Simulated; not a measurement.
# MgSe: a jump into a vacancy on the Se sites, part 3 of 3

This session takes MgSe and sets out to estimate the barrier for vacancy migration on the Se sites.

DFT PBEsol, scalar-relativistic, plane waves, PAW. The steps go on from the part before.

## 5. Relaxing the state after the jump

File input.yaml:

```yaml
crystal:
  lattice:
    - [2.1100462973, -3.6547073932, 6.7830334169]
    - [2.1100462973, -3.6547073932, -6.7830334169]
    - [4.2200925945, 7.3094147865, 0.0]
  atoms:
    - { symbol: Mg, position: [0.9154707907, 0.4178625426, 0.3333333333] }
    - { symbol: Mg, position: [0.4154707907, 0.9178625426, 0.3333333333] }
    - { symbol: Mg, position: [0.9154707907, 0.4178625426, 0.8333333333] }
    - { symbol: Mg, position: [0.4154707907, 0.9178625426, 0.8333333333] }
    - { symbol: Mg, position: [0.8321374574, 0.8345292093, 0.1666666667] }
    - { symbol: Mg, position: [0.3321374574, 0.3345292093, 0.1666666667] }
    - { symbol: Mg, position: [0.8321374574, 0.8345292093, 0.6666666667] }
    - { symbol: Mg, position: [0.3321374574, 0.3345292093, 0.6666666667] }
    - { symbol: Se, position: [0.6053625426, 0.7279707907, 0.3333333333] }
    - { symbol: Se, position: [0.1053625426, 0.2279707907, 0.8333333333] }
    - { symbol: Se, position: [0.6053625426, 0.7279707907, 0.8333333333] }
    - { symbol: Se, position: [0.5220292093, 0.1446374574, 0.1666666667] }
    - { symbol: Se, position: [0.1053625426, 1.2279707907, 0.3333333333] }
    - { symbol: Se, position: [0.5220292093, 0.1446374574, 0.6666666667] }
    - { symbol: Se, position: [0.0220292093, 0.6446374574, 0.6666666667] }
total_charge: 2
basis:
  ecutwfc: 420
kpoints:
  mp_grid: { grid: [4, 4, 4] }
hamiltonian:
  xc: pbesol
scf:
  occupations: { method: gaussian, width: 0.05 }
output:
  forces: true
  stress: true
  eigenvalues: true
  write_density: true
  write_potential: true
  elf: true
  volumetric_format: npy
relax:
  adjacent_minimum: "off"
  f_tol: 0.02
  max_steps: 50
```

The run is started by

```sh
> dft run input.yaml --threads 4 --pin off --max-ram 9216MiB --backend cpu --events-out ev --progress --plain --runs-dir out
```

Log, shortened:

```text
Warning: output.stress: scf.convergence.dr2_threshold = 1e-7 eV (the SCF's general default) is looser than the 1.5e-9 eV advised for a printed stress (1e-10 eV for each atom of the cell: 15). What an SCF threshold leaves in a stress goes as its square root, and in the free energy as the [...]
Warning: RAYON_NUM_THREADS=4 ignored (pool sized by the plan → 4); use --threads N
[...]
Pseudopotentials: kind: paw
Pseudopotential: Mg, paw, valence charge 10, recommended cutoff 420 eV (normal), Mg.paw
Pseudopotential: Se, paw, valence charge 16, recommended cutoff 420 eV (normal), Se.paw
[...]
    - { symbol: Mg, position: [0.32153381927073055, 0.3301500483595722, 0.6695646998735598] }
    - { symbol: Se, position: [0.600924089636586, 0.7173420811399931, 0.33419976435771426] }
    - { symbol: Se, position: [0.10274493439586838, 0.2391762575268719, 0.8419211919227403] }
    - { symbol: Se, position: [0.6153281735348258, 0.7104880428074397, 0.8258162163422657] }
    - { symbol: Se, position: [0.52928160507189, 0.12895310049139083, 0.15823470556328106] }
    - { symbol: Se, position: [0.11685768321772128, 1.2332756747211284, 0.33419976435771426] }
    - { symbol: Se, position: [0.5099999135392466, 0.14008995863552062, 0.6715238451355803] }
    - { symbol: Se, position: [0.03143388650005974, 0.6615239315963336, 0.6715238451355803] }
```

Run time: 4.7 min. Hardware: 4 threads of Arm Neoverse V1, shared host; peak memory 1.7 GiB.

Relaxation path:

| step | E - E(step 1) (eV/cell) | largest force component (eV/Å) |
| --- | --- | --- |
| 1 | 0.0000 | 1.3973 |
| 2 | -0.8942 | 0.8071 |
| 3 | -1.2434 | 0.3052 |
| 4 | -1.2871 | 0.1769 |
| 5 | -1.3175 | 0.0692 |
| 6 | -1.3208 | 0.0285 |
| 7 | -1.3212 | 0.0036 |

Step 1 is the start.

The maps below are laid out on this run's own conventional cell (a, b, c = 13.566, 8.440, 9.972 Å).

Density in a lattice plane of the grid's cell (edges 13.57 and 8.44 Å, at 0.670 of the third edge), which holds Mg and Se.

Ten even steps from ' ' (0.02 e/Å³) to '@' (26.06 e/Å³):
```
                                                
                                                
                                                
                                                
                                                
%%##          ..@@      %%##          ..@@      
                                                
                                                
                                                
                                                
                                                
%%##          ..@@      %%##          ..@@      
```
Columns run along the first of these edges and rows up along the second, over one cell in 24 and 12 even steps from the bottom left corner. Atoms in the plane (fractional): Mg at (0.33, 0.51), Mg at (0.83, 0.01), Mg at (0.33, 0.99), Mg at (0.83, 0.49), Se at (0.02, 0.49), Se at (0.52, 0.99), Se at (0.02, 0.01), Se at (0.52, 0.51).

ELF in the same plane.

Ten even steps from ' ' (0.02) to '@' (0.84):
```
@@@@@@++  ..::..--  **@@%%%%@@**    ::  ..  ++@@
##**::  ..++##%%++....++%%%%**....==##%%##--  --
        ::**%%%%##::      ..    ::**%%%%%%==    
##**..  ..++##%%++....++%%%%**....==##%%##--  --
@@@@@@++  ..::..--  **@@%%%%@@**    ::  ..  ++@@
----%%**      ==::--**@@----%%**      ==::--**@@
%%%%@@**    ::  ..  ++@@@@@@@@++  ..::..--  **@@
%%%%**....==##%%##--  --##**::  ..++##%%++....++
  ..    ::**%%%%%%==            ::**%%%%##::    
%%%%**....==##%%##--  --##**..  ..++##%%++....++
%%%%@@**    ::  ..  ++@@@@@@@@++  ..::..--  **@@
----%%**      ==::--**@@----%%**      ==::--**@@
```
Columns run along the first of these edges and rows up along the second, over one cell in 24 and 12 even steps from the bottom left corner. Atoms in the plane (fractional): Mg at (0.33, 0.51), Mg at (0.83, 0.01), Mg at (0.33, 0.99), Mg at (0.83, 0.49), Se at (0.02, 0.49), Se at (0.52, 0.99), Se at (0.02, 0.01), Se at (0.52, 0.51).

Both are smooth fields of the valence electrons: close to the nuclei they are not physical.

Outside the cores ELF peaks at 0.87 on the Se–Mg line, 1.1 Å from Se; 0.85 beside Se, off the lines to its neighbours, 1.2 Å from Se; 0.84 between the atoms, 1.3 Å from Se.

## 6. Half-way on the straight line, unrelaxed

File input.yaml:

```yaml
crystal:
  lattice:
    - [2.1100462973, -3.6547073932, 6.7830334169]
    - [2.1100462973, -3.6547073932, -6.7830334169]
    - [4.2200925945, 7.3094147865, 0.0]
  atoms:
    - { symbol: Mg, position: [0.8867539046, 0.4354074294, 0.3498637385] }
    - { symbol: Mg, position: [0.447139106, 0.9319189856, 0.351355687] }
    - { symbol: Mg, position: [0.8968846541, 0.4011546638, 0.8069792935] }
    - { symbol: Mg, position: [0.4232681892, 0.9121225407, 0.8264507544] }
    - { symbol: Mg, position: [0.7868913144, 0.8355430937, 0.1501361921] }
    - { symbol: Mg, position: [0.3457826331, 0.3305631983, 0.1486440474] }
    - { symbol: Mg, position: [0.8468177228, 0.8356724365, 0.6735497432] }
    - { symbol: Mg, position: [0.3399055763, 0.3441747216, 0.693020714] }
    - { symbol: Se, position: [0.6109858335, 0.7190296247, 0.337982255] }
    - { symbol: Se, position: [0.095610577, 0.2288714161, 0.8351984084] }
    - { symbol: Se, position: [0.6126186118, 0.725243724, 0.8271459206] }
    - { symbol: Se, position: [0.5230030139, 0.131047687, 0.1620176746] }
    - { symbol: Se, position: [0.0747580267, 0.9411759478, 0.250000204] }
    - { symbol: Se, position: [0.51041224, 0.1436721932, 0.6648014198] }
    - { symbol: Se, position: [0.0354727207, 0.6480982134, 0.6728539476] }
total_charge: 2
basis:
  ecutwfc: 420
kpoints:
  mp_grid: { grid: [4, 4, 4] }
hamiltonian:
  xc: pbesol
scf:
  occupations: { method: gaussian, width: 0.05 }
output:
  forces: true
  stress: true
  eigenvalues: true
  write_density: true
  write_potential: true
  elf: true
  volumetric_format: npy
```

The run is started by

```sh
> dft run input.yaml --threads 4 --pin off --max-ram 9216MiB --backend cpu --events-out ev --progress --plain --runs-dir out
```

Log, shortened:

```text
Warning: RAYON_NUM_THREADS=4 ignored (pool sized by the plan → 4); use --threads N
[...]
[... 4 set-up lines as earlier in the session ...]
[...]
Crystal: 15 atoms, lattice volume = 418.464 Å³
[...]
  atom   5  Mg    -6.83381500     4.14563367    -6.98536824
  atom   6  Mg    -0.06931236     0.50821457     0.23936728
  atom   7  Mg    -0.08865179    -0.00856860    -0.13385306
  atom   8  Mg    -0.37411766    -0.18187736     0.23541604
[...]
--- Stress (GPa, compression-positive) ---
        6.133337      -1.271501       4.702235
       -1.271501       3.567399      -2.504070
        4.702235      -2.504070       4.099755
  P = ⅓ Tr σ = 4.6002 GPa (46.002 kbar)
--- Band table (eV; the first three rows and the last of 36) ---
[...]
```

Run time: 86 s. Hardware: 4 threads of Arm Neoverse V1, shared host; peak memory 2 GiB.

Density in a lattice plane of the grid's cell (edges 7.99 and 7.99 Å, at 0.149 of the third edge), which holds Mg and Se.

Ten even steps from ' ' (0.01 e/Å³) to '@' (28.30 e/Å³):
```
                                                
                                      ....      
                                    --%%==      
                                  ..++++..      
                                                
                                                
                                                
                                                
                                                
                                                
                                                
                  ..                            
              ..**##..                          
              --**::                            
                                                
                          ....                  
                      ..**%%::                  
                      --@@++                    
                      ....                      
                                                
```
Columns run along the first of these edges and rows up along the second, over one cell in 24 and 20 even steps from the bottom left corner. Atoms in the plane (fractional): Mg at (0.79, 0.84), Mg at (0.35, 0.33), Se at (0.52, 0.13).

ELF in the same plane.

Ten even steps from '0' (0.01) to '9' (0.84):
```
999984114899863100000049
999984113665310000354259
999873111211000002423279
988752000000122104343289
877531000012455202421699
654310001234677510003777
432000002346778741013554
110000012356777631001222
000000012467776310000000
000000012234553100000000
000000100000110000011000
000000003540001123322100
000010043340145566643210
000000343521888888865200
000000243139998899874100
000100000599977999852000
122331016998326988620000
456653126895248885200012
788874115898788852000135
999984115899987410000148
```
Columns run along the first of these edges and rows up along the second, over one cell in 24 and 20 even steps from the bottom left corner. Atoms in the plane (fractional): Mg at (0.79, 0.84), Mg at (0.35, 0.33), Se at (0.52, 0.13).

Both are smooth fields of the valence electrons: close to the nuclei they are not physical.

Outside the cores ELF peaks at 0.87 on the Se–Mg line, 1.1 Å from Se; 0.84 in the shell around Se, 0.9 Å from Se; 0.84 beside Se, off the lines to its neighbours, 1.0 Å from Se.

## 7. The nudged elastic band

The two relaxed ends go in as crystal.atoms and final_atoms; 5 inner images and the ends make 7 in all. The order of the saddle is not checked (order_check: false).

File input.yaml:

```yaml
crystal:
  lattice:
    - [2.1100462973, -3.6547073932, 6.7830334169]
    - [2.1100462973, -3.6547073932, -6.7830334169]
    - [4.2200925945, 7.3094147865, 0.0]
  atoms:
    - { symbol: Mg, position: [0.8608025419, 0.4756163545, 0.3364188963] }
    - { symbol: Mg, position: [0.4261681357, 0.9132346578, 0.3394027934] }
    - { symbol: Mg, position: [0.9019696468, 0.410586114, 0.8304357119] }
    - { symbol: Mg, position: [0.4198495979, 0.9284660651, 0.8304357119] }
    - { symbol: Mg, position: [0.7993970393, 0.7818902485, 0.1366908558] }
    - { symbol: Mg, position: [0.3548006073, 0.3372938165, 0.1366908558] }
    - { symbol: Mg, position: [0.8542207941, 0.8233139925, 0.6775347866] }
    - { symbol: Mg, position: [0.3582773332, 0.3581993948, 0.716476728] }
    - { symbol: Se, position: [0.6210475774, 0.7207171682, 0.3417647456] }
    - { symbol: Se, position: [0.0884762197, 0.2185665748, 0.8284756248] }
    - { symbol: Se, position: [0.6099090501, 0.7399994052, 0.8284756248] }
    - { symbol: Se, position: [0.5167244226, 0.1331422734, 0.1658006436] }
    - { symbol: Se, position: [0.0326583702, 0.649076221, 0.1658006436] }
    - { symbol: Se, position: [0.5108245665, 0.1472544278, 0.6580789944] }
    - { symbol: Se, position: [0.0395115548, 0.6346724953, 0.6741840501] }
total_charge: 2
basis:
  ecutwfc: 420
kpoints:
  mp_grid: { grid: [4, 4, 4] }
hamiltonian:
  xc: pbesol
scf:
  occupations: { method: gaussian, width: 0.05 }
output:
  forces: true
neb:
  images: 5
  f_tol: 0.05
  max_iterations: 60
  order_check: false
  final_atoms:
    - { symbol: Mg, position: [0.9127052672, 0.3951985043, 0.3633085806] }
    - { symbol: Mg, position: [0.4681100763, 0.9506033134, 0.3633085806] }
    - { symbol: Mg, position: [0.8917996615, 0.3917232136, 0.7835228751] }
    - { symbol: Mg, position: [0.4266867806, 0.8957790163, 0.8224657969] }
    - { symbol: Mg, position: [0.7743855895, 0.889195939, 0.1635815285] }
    - { symbol: Mg, position: [0.3367646589, 0.3238325802, 0.160597239] }
    - { symbol: Mg, position: [0.8394146515, 0.8480308806, 0.6695646999] }
    - { symbol: Mg, position: [0.3215338193, 0.3301500484, 0.6695646999] }
    - { symbol: Se, position: [0.6009240896, 0.7173420811, 0.3341997644] }
    - { symbol: Se, position: [0.1027449344, 0.2391762575, 0.8419211919] }
    - { symbol: Se, position: [0.6153281735, 0.7104880428, 0.8258162163] }
    - { symbol: Se, position: [0.5292816051, 0.1289531005, 0.1582347056] }
    - { symbol: Se, position: [0.1168576832, 1.2332756747, 0.3341997644] }
    - { symbol: Se, position: [0.5099999135, 0.1400899586, 0.6715238451] }
    - { symbol: Se, position: [0.0314338865, 0.6615239316, 0.6715238451] }
  climbing: immediate
```

The run is started by

```sh
> dft run input.yaml --threads 4 --pin off --max-ram 9216MiB --backend cpu --events-out ev --progress --plain --runs-dir out
```

Log:

```text
Warning: neb: disabling space-group detection — the band's intermediate images generally break the endpoint symmetry, so no spatial operation reduces the k-mesh or symmetrises the density, except that a semilocal band can use its path's symmetry ahead of convergence; time reversal is kept, so that k and −k are solved as one point where they differ and the mesh holds both, and exact exchange and, on two spinor components, a DFT+U term hold to it where the run has them: on two components no moment then forms, and a state that bears one, which a typed moment (crystal.atoms[].spin; refused beside efield: under a hybrid functional) reaches, can lie lower, under hf by electronvolts; crystal.symmetry.detect: false (a key that needs symmetry detection or time reversal refuses this as the deck is read) with time_reversal: false beside it drops time reversal too
Warning: RAYON_NUM_THREADS=4 ignored (pool sized by the plan → 4); use --threads N
[... 7 set-up lines as earlier in the session ...]
parallel-image band execution: 3 concurrent image workers
NEB image 0
Crystal: 15 atoms, lattice volume = 418.464 Å³
Basis set: ecut = 420 eV, 8185 PW (Γ), exchange–correlation on 108×108×120 points (8 copies of the dense FFT grid, shifted against one another)
Bands: 114, of which v1, the nominal top of the filled ones, is band 95 counted from 1 (94 counted from 0)
[... 1 set-up line as earlier in the session ...]
k-points: 36 of 64 (time reversal used)
[... 10 set-up lines as earlier in the session ...]
SCF iter   1: F=—  HF=-53294.212062 eV  |F-HF|=—  |Δ(HF+E_count)|=         —  Δρ=2.71e-2  dr2=4.55e0  ethr=1.77e-3  ⟨swp⟩=6.3  Hψ=15458  notcnv=0  defer=109
preconditioner: auto → Resta (q_TF=auto, 2.392 Å⁻¹)  ε∞=3.0  [insulator: Δε(μ)=2.681 eV  Ē_g=9.712 eV  σ=0.050 eV  W_gap=1.00  n_scr=94 (ndim 8)  ℏωp=13.6 eV  f_vac=0.155  D(μ)=0.00/eV (n_scr^D=0)  ε∞_Penn≈3.0]
SCF iter   2: F=—  HF=-53292.662453 eV  |F-HF|=—  |Δ(HF+E_count)|=    1.55e0  Δρ=1.33e-2  dr2=1.16e0  ethr=1.77e-3  ⟨swp⟩=2.0  Hψ=5419  notcnv=0  defer=468
SCF iter   3: F=—  HF=-53292.149895 eV  |F-HF|=—  |Δ(HF+E_count)|=   5.13e-1  Δρ=3.03e-3  dr2=1.02e-1  ethr=6.09e-4  ⟨swp⟩=4.4  Hψ=7188  notcnv=0  defer=468
SCF iter   4: F=—  HF=-53292.126020 eV  |F-HF|=—  |Δ(HF+E_count)|=   2.39e-2  Δρ=1.14e-3  dr2=1.84e-2  ethr=5.38e-5  ⟨swp⟩=2.9  Hψ=7028  notcnv=0  defer=468
SCF iter   5: F=—  HF=-53292.134283 eV  |F-HF|=—  |Δ(HF+E_count)|=   8.26e-3  Δρ=4.49e-4  dr2=2.07e-3  ethr=9.69e-6  ⟨swp⟩=2.1  Hψ=4773  notcnv=0  defer=460
SCF iter   6: F=—  HF=-53292.138236 eV  |F-HF|=—  |Δ(HF+E_count)|=   3.95e-3  Δρ=1.71e-4  dr2=1.44e-4  ethr=1.09e-6  ⟨swp⟩=2.0  Hψ=5652  notcnv=0  defer=462
SCF iter   7: F=—  HF=-53292.138709 eV  |F-HF|=—  |Δ(HF+E_count)|=   4.73e-4  Δρ=4.52e-5  dr2=1.57e-5  ethr=7.57e-8  ⟨swp⟩=2.2  Hψ=7268  notcnv=0  defer=460
SCF iter   8: F=—  HF=-53292.138776 eV  |F-HF|=—  |Δ(HF+E_count)|=   6.74e-5  Δρ=1.28e-5  dr2=1.30e-6  ethr=8.29e-9  ⟨swp⟩=2.9  Hψ=6498  notcnv=0  defer=460
SCF iter   9: F=—  HF=-53292.138782 eV  |F-HF|=—  |Δ(HF+E_count)|=   5.48e-6  Δρ=5.77e-6  dr2=2.21e-7  ethr=6.85e-10  ⟨swp⟩=2.4  Hψ=6795  notcnv=0  defer=460
SCF iter  10: F=-53292.138783 eV  HF=-53292.138783 eV  |F-HF|=2.57e-7  |Δ(HF+E_count)|=   1.13e-6  Δρ=2.14e-6  dr2=3.06e-8  ethr=5.26e-11  ⟨swp⟩=4.3  Hψ=14068  notcnv=0
SCF 1 converged in 10 iterations: F = -53292.138783 eV  dr2 = 3.06e-8
NSCF: frozen V_eff on 36 k-points
NEB image 6
[... 10 lines left out ...]
SCF 2 converged in 10 iterations: F = -53292.138783 eV  dr2 = 3.05e-8
NSCF: frozen V_eff on 36 k-points
NEB end point (image 0): max|allowed force component| = 3.640e-3 eV/Å (the criterion of neb.relax_end_points is 1.000e-2)
NEB end point (image 6): max|allowed force component| = 3.636e-3 eV/Å (the criterion of neb.relax_end_points is 1.000e-2)
NEB image 1
[... 11 lines left out ...]
SCF 3 converged in 10 iterations: F = -53291.087746 eV  dr2 = 2.43e-8
NEB image 2
[... 11 lines left out ...]
SCF 4 converged in 10 iterations: F = -53288.832901 eV  dr2 = 5.59e-8
NEB image 3
[... 11 lines left out ...]
SCF 5 converged in 10 iterations: F = -53287.556013 eV  dr2 = 5.58e-8
NEB image 4
[... 11 lines left out ...]
SCF 6 converged in 10 iterations: F = -53288.778599 eV  dr2 = 4.43e-8
NEB image 5
[... 11 lines left out ...]
SCF 7 converged in 10 iterations: F = -53290.996693 eV  dr2 = 3.57e-8
NEB iter   1: max|band force component| = 8.120e0 eV/Å  barrier→ = 4.5828 eV  barrier← = 4.5828 eV  CI = image 3  Δτ_max = 0.1970 Å  (70 SCF iters)
NEB image 1
[... 13 lines left out ...]
SCF 8 converged in 9 iterations: F = -53291.840556 eV  dr2 = 9.92e-8
NEB image 2
[... 11 lines left out ...]
SCF 9 converged in 9 iterations: F = -53290.675812 eV  dr2 = 8.46e-8
NEB image 3
[... 11 lines left out ...]
SCF 10 converged in 9 iterations: F = -53289.582920 eV  dr2 = 1.94e-8
NEB image 4
[... 11 lines left out ...]
SCF 11 converged in 9 iterations: F = -53290.759407 eV  dr2 = 2.57e-8
NEB image 5
[... 11 lines left out ...]
SCF 12 converged in 9 iterations: F = -53291.534679 eV  dr2 = 3.36e-8
NEB iter   2: max|band force component| = 3.566e0 eV/Å  barrier→ = 2.5559 eV  barrier← = 2.5559 eV  CI = image 3  Δτ_max = 0.2000 Å  (45 SCF iters)
```

Wall time 19 min (4 threads of Arm Neoverse V1, shared host).

It was stopped at the time limit.

## 8. Images and energies

How the band settled:

```tsv
iteration	largest band force (eV/Å)	highest image (eV)
1	8.120	4.583
2	3.566	2.556
```

The last band, not converged; the path length counts the moves of all atoms, and energies start from image 0:

```tsv
image	path (Å)	energy (eV)	atom 13: x, y, z (Å)
0	0.000	0.000	2.14, -1.28, -4.18
1	0.806	0.298	2.46, -1.45, -4.69
2	1.593	1.463	2.94, -1.71, -5.20
3	2.350	2.556	3.32, -1.94, -5.73
4	3.171	1.379	3.69, -2.16, -6.33
5	3.977	0.604	3.97, -2.28, -6.93
6	4.782	0.000	4.26, -2.49, -7.57
```

The highest image, positions (Å) and true forces (eV/Å):

```xyz
15
Lattice="2.110 -3.655 6.783 2.110 -3.655 -6.783 4.220 7.309 0.000" Properties=species:S:1:pos:R:3:forces:R:3 pbc="T T T" image=3
Mg    4.308   -2.374    2.914   -0.199   -0.140   -0.402
Mg    4.388   -2.477   -3.372   -0.098    0.053   -0.313
Mg    6.199    1.117    3.359   -0.125   -0.021   -0.004
Mg    6.338    1.132   -3.284    0.136   -0.127    0.096
Mg    4.033   -4.795   -0.257   -3.287    2.076   -3.192
Mg    2.007   -1.267    0.133   -0.154    0.387    0.262
Mg    6.334   -1.209    0.020   -0.045   -0.024   -0.153
Mg    4.276    2.591    0.016   -0.334   -0.032    0.225
Se    4.132   -2.316   -0.809   -0.118    0.359   -0.123
Se    4.203    4.952   -0.903    0.047    0.036   -0.107
Se    6.227    1.204   -0.751   -0.526   -0.128   -0.196
Se    2.109   -1.277    2.691    0.248   -0.507    0.380
Se    3.319   -1.944   -5.733    3.662   -2.081    3.243
Se    4.264    2.455    2.530    0.605    0.064    0.251
Se    4.329    2.382   -4.202    0.187    0.085    0.034
```

## 9. Outcome

The summary covers parts 1 to 3.

| quantity | value |
| --- | --- |
| straight-line midpoint, unrelaxed | 4.58 eV |
| band | not converged after 2 iterations |

In words: The band did not converge, so it gives no barrier. A cell of 15 atoms lets the vacancy feel its images, and no correction for its charge of +2 is applied.
